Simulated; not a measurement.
Program: an electronic-structure code.

The input (input.yaml):

```yaml
crystal:
  lattice:
    - [8.592126, 4.296063, 4.296063]
    - [4.296063, 8.592126, 4.296063]
    - [4.296063, 4.296063, 8.592126]
  atoms:
    - { symbol: Ba, position: [0.05259388, 0.13897913, 0.16852689] }
    - { symbol: Sr, position: [0.37951835, 0.41836725, 0.31323031] }
    - { symbol: In, position: [0.09300405, 0.08942728, -0.15581833] }
    - { symbol: Sb, position: [0.23497977, 0.19812709, 0.26997925] }
    - { symbol: O, position: [0.93675341, 0.22531856, 0.4010992] }
    - { symbol: O, position: [0.55889443, 0.13803142, 0.13802667] }
    - { symbol: O, position: [0.1659501, -0.04221745, 0.7259899] }
    - { symbol: O, position: [0.37622236, 0.37757754, 0.87293212] }
    - { symbol: O, position: [0.40834443, 0.84499621, 0.39458015] }
    - { symbol: O, position: [0.09362436, 0.5199623, 0.21924864] }
    - { symbol: Ba, position: [0.62285119, 0.64806114, 0.61329994] }
    - { symbol: Sr, position: [0.8969239, 0.83883228, 0.95243058] }
    - { symbol: In, position: [0.46322787, 0.50825787, 0.50413478] }
    - { symbol: Sb, position: [0.67096387, 0.81115025, 0.78593364] }
    - { symbol: O, position: [0.41655867, 0.7706133, 0.89320351] }
    - { symbol: O, position: [-0.05763945, 0.66910334, 0.82164953] }
    - { symbol: O, position: [0.38060389, 0.72119043, 0.21467112] }
    - { symbol: O, position: [0.88053158, 0.7797067, 0.49439323] }
    - { symbol: O, position: [0.75901793, 0.31915423, 1.00743868] }
    - { symbol: O, position: [0.48626598, 0.16182658, 0.69269852] }
basis:
  ecutwfc: 250.0
kpoints:
  mp_grid: { grid: [3, 3, 3] }
hamiltonian:
  xc: lda
scf:
  occupations: { method: fermi_dirac, width: 0.3 }
  lower_state_search: "off"
  max_iter: 100
md:
  timestep: 1
  n_steps: 200
  ensemble: npt_langevin
  temperature: 2450.0
  initial_velocities: maxwell_boltzmann
  seed: 183584
  friction: 0.05
  pressure: 5.0
  fix_cell: [angles]
```

Command:

```bash
$ dft run input.yaml --threads 4 --pin off --max-ram 10240MiB --backend cpu --events-out ev --progress --plain --runs-dir out
```

Q: What happens?

A: The program refused the input.

```
Error: invalid value for `md.fix_cell`: [angles] moves the lengths of a cell of three orthogonal vectors, or of a hexagonal pair and its axis, to one part in 10,000 — type the conventional cell (crystal.reduce_to_primitive: false), its vectors to more digits where they are rounded, or move the angles too (md.fix_cell: [])
```

Run time: the LDA dynamics run behind this (20 atoms in its input) lasted 0.12 s of wall time on 4 threads of Intel Xeon Platinum 8488C (Sapphire Rapids), with a peak memory of 0.17 GiB. The host was shared, so the time is rough. The program was a development build.
